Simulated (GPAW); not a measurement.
# PbO (Litharge) (P4/nmm) in GPAW: relaxation of cell and atoms with PBEint

Aim: the relaxation of cell and atoms of PbO (Litharge) with PBEint.

Program: GPAW 26.7.0. These are calculated values, not measurements. Logs are shortened: lines on timing, memory, paths and dates and some standing lists are left out, and cuts for length are marked. The log counts tension as positive stress, the text compression.

**1. The structure**

It takes space group P4/nmm (No. 129, tetragonal). Conventional cell: a = 3.990 Å, b = 3.990 Å, c = 5.010 Å, α = 90.00°, β = 90.00°, γ = 90.00°. Around Pb (site symmetry 4mm) lie 4 O at 2.33 Å. Around O (site symmetry -4m2) lie 4 Pb at 2.33 Å.

**2. Relaxation of cell and atoms, PBEint, target pressure 20 GPa, at which the enthalpy is minimised**

run.py reads:

```python
from ase.filters import FrechetCellFilter
from ase.io import read, write
from ase.optimize import FIRE
from ase.units import GPa
from gpaw import GPAW, PW, setup_paths

setup_paths.insert(0, '.')

atoms = read('PbO.cif')

calc = GPAW(mode=PW(800),
            xc='GGA_X_PBEINT+GGA_C_PBEINT',
            kpts={'size': (4, 4, 4), 'gamma': True},
            occupations={'name': 'fermi-dirac', 'width': 0.05},
            nbands=33,
            convergence={'density': 1e-06, 'energy': 1e-06, 'eigenstates': 1e-10},
            maxiter=150,
            txt='gpaw.txt')
atoms.calc = calc
opt = FIRE(FrechetCellFilter(atoms, scalar_pressure=20 * GPa), trajectory='relax.traj', logfile='-')
done = opt.run(fmax=0.05, steps=100)
calc.write('gs.gpw')
write('result.traj', atoms)
print('Converged:', done)
print('Cell:', atoms.cell.cellpar().round(4))
print('Volume:', round(atoms.get_volume(), 4))
print(atoms.get_scaled_positions().round(5))
```

PbO.cif reads:

```cif
data_PbO
_cell_length_a 3.99000000
_cell_length_b 3.99000000
_cell_length_c 5.01000000
_cell_angle_alpha 90.00000000
_cell_angle_beta 90.00000000
_cell_angle_gamma 90.00000000
_space_group_name_H-M_alt 'P1'
_space_group_name_Hall 'P 1'
_space_group_IT_number 1
loop_
_space_group_symop_operation_xyz
'x,y,z'
loop_
_atom_site_label
_atom_site_type_symbol
_atom_site_symmetry_multiplicity
_atom_site_Wyckoff_symbol
_atom_site_fract_x
_atom_site_fract_y
_atom_site_fract_z
_atom_site_occupancy
Pb1 Pb 1 a 0.5000000000 0.0000000000 0.7600000000 1
Pb2 Pb 1 a 0.0000000000 0.5000000000 0.2400000000 1
O1 O 1 a 0.5000000000 0.5000000000 0.0000000000 1
O2 O 1 a 0.0000000000 0.0000000000 0.0000000000 1
```

Potentials or basis: PAW data sets generated in the run's folder for this functional, pw.

Run with:

```
> gpaw-setup -f GGA_X_PBEINT+GGA_C_PBEINT O Pb
> OMP_NUM_THREADS=1 python run.py
```

gpaw.txt:

```text
__  _  _
 | _ |_)|_||  |
 |__||  | ||/\| - 26.7.0

Input parameters:
  mode=PW(ecut=800.0),
  convergence={'density': 1e-06, 'energy': 1e-06, 'eigenstates': 1e-10},
  kpts=MonkhorstPack(size=(4, 4, 4), gamma=True),
  maxiter=150,
  nbands=33,
  occupations=Occupations(name='fermi-dirac', width=0.05),
  xc=XC(name='GGA_X_PBEINT+GGA_C_PBEINT')

Diagonalizing LCAO Hamiltonian
Converting LCAO to pw mode
   .---------.
  /|         |
 * |         |
 | |  Pb     |
 | |         |
 | |         |
 |Pb---------.
 |/    O    /
 O---------*

Atoms  # Å, Bohr magnetons
|   | symbol |        x |        y |        z |    initial magnetic moments |
|---|--------|----------|----------|----------|-----------------------------|
| 0 |     Pb | 1.995000 | 0.000000 | 3.807600 | ( 0.0000,  0.0000,  0.0000) |
| 1 |     Pb | 0.000000 | 1.995000 | 1.202400 | ( 0.0000,  0.0000,  0.0000) |
| 2 |      O | 1.995000 | 1.995000 | 0.000000 | ( 0.0000,  0.0000,  0.0000) |
| 3 |      O | 0.000000 | 0.000000 | 0.000000 | ( 0.0000,  0.0000,  0.0000) |

Unit cell  # Å
| periodic |        x |        y |        z |  lengths |    angles |
|----------|----------|----------|----------|----------|-----------|
|      yes | 3.990000 | 0.000000 | 0.000000 | 3.990000 | 90.000000 |
|      yes | 0.000000 | 3.990000 | 0.000000 | 3.990000 | 90.000000 |
|      yes | 0.000000 | 0.000000 | 5.010000 | 5.010000 | 90.000000 |
[... 189 lines left out ...]
|         16 |         3.871 |     2.000 |
|         17 |         3.945 |     2.000 |
[... 8 lines left out ...]
|         26 |        12.970 |     0.000 |
|         27 |        13.514 |     0.000 |
|        ... |               |           |
|         32 |        21.575 |     0.000 |

Gap: 1.086 eV
Transition (v -> c):
  (s=0, k=0, n=19, [0.00, 0.00, 0.00]) -> (s=0, k=15, n=20, [0.50, 0.50, 0.00])
Direct/indirect transitions are different
Direct gap: 2.094 eV
Transition at: (s=0, k=15, n=19, [0.50, 0.50, 0.00])

Stress tensor  # eV/Ang^3
|        x |        y |        z |
|----------|----------|----------|
| 0.001422 | 0.000000 | 0.000000 |
| 0.000000 | 0.001422 | 0.000000 |
| 0.000000 | 0.000000 | 0.002773 |

Forces  # eV/Ang
|       x |       y |        z |
|---------|---------|----------|
| 0.00000 | 0.00000 |  0.31605 |  # Pb   0
| 0.00000 | 0.00000 | -0.31605 |  # Pb   1
| 0.00000 | 0.00000 |  0.00000 |  # O    2
| 0.00000 | 0.00000 |  0.00000 |  # O    3

Interpolating wave functions to new cell
   .---------.
  /|         |
 * |         |
 | |  Pb     |
 | |         |
 | |         |
 |Pb---------.
 |/    O    /
 O---------*
[... 410 lines left out ...]
SCF iterations
|iter     | |      energy | eigst |  dens |
|---------|-|-------------|-------|-------|
|iter:   1| |  -23.199208 | -0.65 |       |
|iter:   2| |  -23.140040 | -2.57 | -1.52 |
|iter:   3| |  -22.970696 | -2.29 | -1.59 |
|iter:   4| |  -22.964078 | -2.98 | -2.20 |
|iter:   5| |  -22.964991 | -3.87 | -2.56 |
|iter:   6| |  -22.966229 | -3.92 | -2.91 |
|iter:   7| |  -22.966201 | -5.82 | -3.78 |
|iter:   8| |  -22.966196c| -6.29 | -4.17 |
|iter:   9| |  -22.966194c| -6.99 | -4.31 |
|iter:  10| |  -22.966193c| -8.22 | -4.92 |
|iter:  11| |  -22.966193c| -9.38 | -5.53 |
|iter:  12| |  -22.966193c| -9.85 | -6.04c|
|iter:  13| |  -22.966193c|-10.72c| -6.77c|

Converged in 13 steps
Energy contributions relative to reference atoms: (reference = -1138324.152147)

Energy contributions:
  Kinetic:          50.495574
  Coulomb:         -48.105636
  Zero:              0.126947
  External:          0.000000
  Xc:              -25.483077
  Entropy:          -0.000002
  Spinorbit:         0.000000
  ----------------------------
  Free energy:     -22.966194
  Extrapolated:    -22.966193

dipole moment: (-27.446051, -27.446051, -27.659692)  # |e|*Ang
[... 3937 lines left out ...]
Fermi level: 8.884
Eigenvalues  # (at kpt = [0.000, 0.000, 0.000])
| band index |      eig [eV] | occ [0-2] |
|------------|---------------|-----------|
|          0 |       -10.804 |     2.000 |
|        ... |               |           |
|         11 |        -5.753 |     2.000 |
|         12 |         0.656 |     2.000 |
|         13 |         1.399 |     2.000 |
|         14 |         3.606 |     2.000 |
|         15 |         3.606 |     2.000 |
|         16 |         6.571 |     2.000 |
|         17 |         6.901 |     2.000 |
|         18 |         6.901 |     2.000 |
|         19 |         9.137 |     0.013 |
|         20 |        12.759 |     0.000 |
|         21 |        14.043 |     0.000 |
|         22 |        14.043 |     0.000 |
|         23 |        16.160 |   
[... cut ...]
      -29.374786
  Entropy:          -0.000623
  Spinorbit:         0.000000
  ----------------------------
  Free energy:     -22.038905
  Extrapolated:    -22.038594

dipole moment: (-27.347145, -27.347145, -21.705742)  # |e|*Ang

Fermi level: 9.226
Eigenvalues  # (at kpt = [0.000, 0.000, 0.000])
| band index |      eig [eV] | occ [0-2] |
|------------|---------------|-----------|
|          0 |       -10.064 |     2.000 |
|        ... |               |           |
|         12 |         1.431 |     2.000 |
|         13 |         2.976 |     2.000 |
|         14 |         3.829 |     2.000 |
|         15 |         3.829 |     2.000 |
|         16 |         7.060 |     2.000 |
|         17 |         7.060 |     2.000 |
[... 8 lines left out ...]
|         26 |        18.505 |     0.000 |
|         27 |        19.271 |     0.000 |
[... 1498 lines left out ...]
Stress tensor  # eV/Ang^3
|         x |         y |         z |
|-----------|-----------|-----------|
| -0.125887 |  0.000000 |  0.000000 |
|  0.000000 | -0.125887 |  0.000000 |
|  0.000000 |  0.000000 | -0.125688 |

Forces  # eV/Ang
|       x |       y |        z |
|---------|---------|----------|
| 0.00000 | 0.00000 |  0.05054 |  # Pb   0
| 0.00000 | 0.00000 | -0.05054 |  # Pb   1
| 0.00000 | 0.00000 |  0.00000 |  # O    2
| 0.00000 | 0.00000 |  0.00000 |  # O    3

# Writing to gs.gpw (mode='')
```

stdout:

```text
Step          Energy          fmax
FIRE:    0      -13.072157        2.544396
FIRE:    1      -13.254242        2.297154
FIRE:    2      -13.541671        1.833443
FIRE:    3      -13.827769        1.229024
FIRE:    4      -14.051925        1.705014
FIRE:    5      -14.229176        1.698738
[... 25 lines left out ...]
FIRE:   31      -14.710864        0.051775
FIRE:   32      -14.711348        0.038065
Converged: True
Cell: [ 3.9446  3.9446  3.7735 90.     90.     90.    ]
Volume: 58.7163
[[0.5     0.      0.70048]
 [0.      0.5     0.29952]
 [0.5     0.5     0.     ]
 [0.      0.      0.     ]]
```

Wall time 17 min (1 thread of Intel Xeon Platinum 8488C (Sapphire Rapids), shared host); peak memory 0.39 GiB.

What came out:

| Property | Result |
| --- | --- |
| Free energy | -22.0409 eV |
| Relaxed volume | 14.68 Å³/atom |
| Relaxed cell | a = 3.945 Å, b = 3.945 Å, c = 3.773 Å, α = 90.00°, β = 90.00°, γ = 90.00° |
| Space group after relaxing (to 0.05 Å) | P4/nmm (No. 129) |
| Energy change on relaxing (the enthalpy is what falls) | +247.0 meV/atom |
| Ionic steps | 33 |
| Pressure after relaxing | 20.2 GPa |
| Largest force after relaxing | 0.051 eV/Å |
| Band gap on the k mesh | 0.33 eV, indirect (least direct gap 1.08 eV) |

Forces on the atoms (eV/Å):
```
Pb   0.000  0.000  0.051
Pb   0.000  0.000 -0.051
O    0.000  0.000  0.000
O    0.000  0.000  0.000
```

The path:
| step | energy change (eV) | largest force (eV/Å) | pressure (GPa) | volume (Å³) |
| --- | --- | --- | --- | --- |
| 1 | 0.0000 | 0.3161 | -0.30 | 79.76 |
| 2 | 0.0048 | 0.0183 | 1.44 | 78.26 |
| 3 | 0.0624 | 0.5432 | 5.02 | 75.50 |
| 4 | 0.2277 | 1.2469 | 10.35 | 71.88 |
| 5 | 0.4916 | 1.8008 | 16.50 | 67.97 |
| 6 | 0.7658 | 1.8303 | 21.68 | 64.36 |
| 7 | 0.9928 | 1.2016 | 24.39 | 61.40 |
| 8 | 1.2251 | 0.0141 | 24.89 | 59.18 |
| 9 | 1.2152 | 0.0065 | 24.71 | 59.23 |
| 10 | 1.1958 | 0.0077 | 24.37 | 59.33 |
| 11 | 1.1679 | 0.0267 | 23.88 | 59.48 |
| 12 | 1.1329 | 0.0478 | 23.28 | 59.66 |
| 13 | 1.0923 | 0.0677 | 22.59 | 59.87 |
| 14 | 1.0481 | 0.0829 | 21.85 | 60.11 |
| 15 | 1.0025 | 0.0905 | 21.11 | 60.36 |
| 16 | 0.9523 | 0.0875 | 20.35 | 60.63 |
| 17 | 0.9001 | 0.0698 | 19.62 | 60.92 |
| 18 | 0.8493 | 0.0327 | 19.00 | 61.19 |
| 19 | 0.8044 | 0.0286 | 18.54 | 61.41 |
| 20 | 0.7705 | 0.1117 | 18.28 | 61.54 |
| 21 | 0.7520 | 0.1878 | 18.28 | 61.54 |
| 22 | 0.7498 | 0.2327 | 18.48 | 61.39 |
| 23 | 0.7646 | 0.2471 | 18.78 | 61.09 |
| 24 | 0.7979 | 0.2096 | 19.15 | 60.63 |
| 25 | 0.8500 | 0.1085 | 19.60 | 60.04 |
| 26 | 0.9203 | 0.0286 | 20.17 | 59.36 |
| 27 | 0.9900 | 0.1076 | 20.74 | 58.74 |
| 28 | 1.0327 | 0.1039 | 20.90 | 58.38 |
| 29 | 1.0291 | 0.1004 | 20.84 | 58.40 |
| 30 | 1.0222 | 0.0935 | 20.72 | 58.46 |
| 31 | 1.0125 | 0.0830 | 20.55 | 58.53 |
| 32 | 1.0008 | 0.0688 | 20.36 | 58.62 |
| 33 | 0.9880 | 0.0505 | 20.16 | 58.72 |

Final structure:
```
Pb O
1.0
     3.94465    0.00000    0.00000
     0.00000    3.94465    0.00000
     0.00000    0.00000    3.77348
Pb O
2 2
Direct
  0.50000 0.00000 0.70048
  0.00000 0.50000 0.29952
  0.50000 0.50000 0.00000
  0.00000 0.00000 0.00000
```

Caveat: the k mesh is coarse; the real-space grid changes only in steps as the cell moves; the volume moved by over 15 % at a fixed basis, so the end points are rough; spin-orbit coupling is left out, which as a rule narrows the gap of such compounds by several tenths of an eV. A k mesh can miss the band edges.
